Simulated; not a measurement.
# KBr (Fm-3m): equation of state with a fit

The task is an equation of state with a fit, for KBr (Fm-3m).

All numbers are computed with the Python package of the program. Level of theory: DFT PBE, plane waves, PAW.

## 1. Starting point

Symmetry: Fm-3m, No. 225, cubic system. The conventional cell has a = 6.600 Å, b = 6.600 Å, c = 6.600 Å, α = 90.00°, β = 90.00°, γ = 90.00°. K (site symmetry m-3m) is surrounded by 6 Br at 3.30 Å. Br (site symmetry m-3m) has 6 K at 3.30 Å as nearest neighbours.

The script holds or builds the structure itself.

## 2. Script

The input, kbr_eos.py:

```python
# -*- coding: utf-8 -*-
"""Equation of state of KBr."""

import dft as az
import numpy as np

vectors0 = np.array([
    [0.0, 3.3, 3.3],
    [3.3, 0.0, 3.3],
    [3.3, 3.3, 0.0],
])
sites = [
    ("K", (0.0, 0.0, 0.0)),
    ("Br", (0.5, 0.5, 0.5)),
]


def make_crystal(cell):
    crystal = az.Crystal(lattice=az.Lattice.of(cell))
    for symbol, position in sites:
        crystal = crystal.atom(symbol, position)
    return crystal


def main():
    # uniform scaling of the cell
    volumes, energies = [], []
    for scale in np.linspace(0.92, 1.08, 7):
        cell = vectors0 * scale ** (1 / 3)
        calculation = (
            make_crystal(cell).calculation()
            .functional(az.Functional.PBE)
            .occupations(az.OccupationsMethod.FIXED)  # whole-number filling, right only where there is a gap
            .basis(420)  # plane waves up to this kinetic energy
            .kpoints(5, 5, 5)  # the mesh must be finer for metals
        )
        r = calculation.run().report
        volumes.append(abs(np.linalg.det(cell)) / len(sites))
        energies.append(r["free_energy_ev"] / len(sites))
        print(f"V = {volumes[-1]:8.4f} A^3/atom  F = {energies[-1]:.5f} eV/atom")

    # third-order Birch-Murnaghan: a cubic in V^(-2/3)
    x = np.array(volumes) ** (-2 / 3)
    poly = np.polynomial.Polynomial.fit(x, energies, 3).convert()
    roots = poly.deriv().roots()
    x0 = min((r.real for r in roots if abs(r.imag) < 1e-9 and poly.deriv(2)(r.real) > 0), key=lambda r: abs(r - x.mean()))
    v0 = x0 ** -1.5
    b0 = 4 / 9 * poly.deriv(2)(x0) * v0 ** (-7 / 3) * 160.21766
    b1 = 4 + 2 / 3 * x0 * poly.deriv(3)(x0) / poly.deriv(2)(x0)
    print(f"V0 = {v0:.4f} A^3/atom, B0 = {b0:.1f} GPa, dB/dP = {b1:.2f}")


if __name__ == "__main__":
    main()
```

## 3. The calls as engine input

The engine receives this input (first run):

```yaml
crystal:
  lattice:
    - [0.0, 3.2095431265222247, 3.2095431265222247]
    - [3.2095431265222247, 0.0, 3.2095431265222247]
    - [3.2095431265222247, 3.2095431265222247, 0.0]
  atoms:
    - { symbol: K, position: [0.0, 0.0, 0.0] }
    - { symbol: Br, position: [0.5, 0.5, 0.5] }
basis:
  ecutwfc: 420.0
kpoints:
  mp_grid:
    grid: [5, 5, 5]
hamiltonian:
  xc: pbe
scf:
  occupations:
    method: fixed
```

## 4. Launch

Run with:

```sh
$ python kbr_eos.py
```

The program printed:

```text
V =  33.0620 A^3/atom  F = -2162.22129 eV/atom
V =  34.0204 A^3/atom  F = -2162.23375 eV/atom
V =  34.9787 A^3/atom  F = -2162.24257 eV/atom
V =  35.9370 A^3/atom  F = -2162.24828 eV/atom
V =  36.8953 A^3/atom  F = -2162.25131 eV/atom
V =  37.8536 A^3/atom  F = -2162.25202 eV/atom
V =  38.8120 A^3/atom  F = -2162.25070 eV/atom
V0 = 37.6864 A^3/atom, B0 = 13.5 GPa, dB/dP = 4.72
```

Wall time 4.1 s (1 thread of Arm Neoverse V1, shared host); peak memory 0.34 GiB.

## 5. Inputs of later runs

The engine's inputs for some of the other runs:

Run 2, against run 1:

```diff
@@ -3,3 +3,3 @@
-    - [0.0, 3.2095431265222247, 3.2095431265222247]
-    - [3.2095431265222247, 0.0, 3.2095431265222247]
-    - [3.2095431265222247, 3.2095431265222247, 0.0]
+    - [0.0, 3.2402583241678666, 3.2402583241678666]
+    - [3.2402583241678666, 0.0, 3.2402583241678666]
+    - [3.2402583241678666, 3.2402583241678666, 0.0]
```

Run 3, against run 1:

```diff
@@ -3,3 +3,3 @@
-    - [0.0, 3.2095431265222247, 3.2095431265222247]
-    - [3.2095431265222247, 0.0, 3.2095431265222247]
-    - [3.2095431265222247, 3.2095431265222247, 0.0]
+    - [0.0, 3.270401993056282, 3.270401993056282]
+    - [3.270401993056282, 0.0, 3.270401993056282]
+    - [3.270401993056282, 3.270401993056282, 0.0]
```

Run 6, against run 1:

```diff
@@ -3,3 +3,3 @@
-    - [0.0, 3.2095431265222247, 3.2095431265222247]
-    - [3.2095431265222247, 0.0, 3.2095431265222247]
-    - [3.2095431265222247, 3.2095431265222247, 0.0]
+    - [0.0, 3.3576535488154553, 3.3576535488154553]
+    - [3.3576535488154553, 0.0, 3.3576535488154553]
+    - [3.3576535488154553, 3.3576535488154553, 0.0]
```

## 6. The engine's runs

One row for each of the 7 runs:

```
run  volume (Å³/atom)  energy from run 6 (meV/atom)  gap on the mesh (eV)  SCF cycles  CPU time (s)
  1            33.062                         30.72                  4.67           6          0.51
  2            34.020                         18.27                  4.59           6          0.44
  3            34.979                          9.44                  4.51           6          0.44
  4            35.937                          3.73                  4.44           6          0.45
  5            36.895                          0.71                  4.37           6          0.47
  6            37.854                          0.00                  4.30           6          0.48
  7            38.812                          1.32                  4.24           6          0.51
```

## 7. What came out

| quantity | value |
| --- | --- |
| runs compared | 7 |
| range of energy | 30.72 meV/atom |
| lowest point, volume (Å³/atom) | 37.854 |
| equilibrium volume (fit) | 37.69 Å³/atom |
| bulk modulus (fit) | 14 GPa |

**Reading.** A third-order Birch-Murnaghan fit through the 7 points has its minimum at 37.69 Å³ an atom, 4.9 % above the typed cell, with a bulk modulus of 14 GPa and dB/dP = 4.7. From that minimum the energy rises by 30.7 meV an atom on the compressed side and 1.3 meV on the expanded side. The window is off centre, so dB/dP is rough.
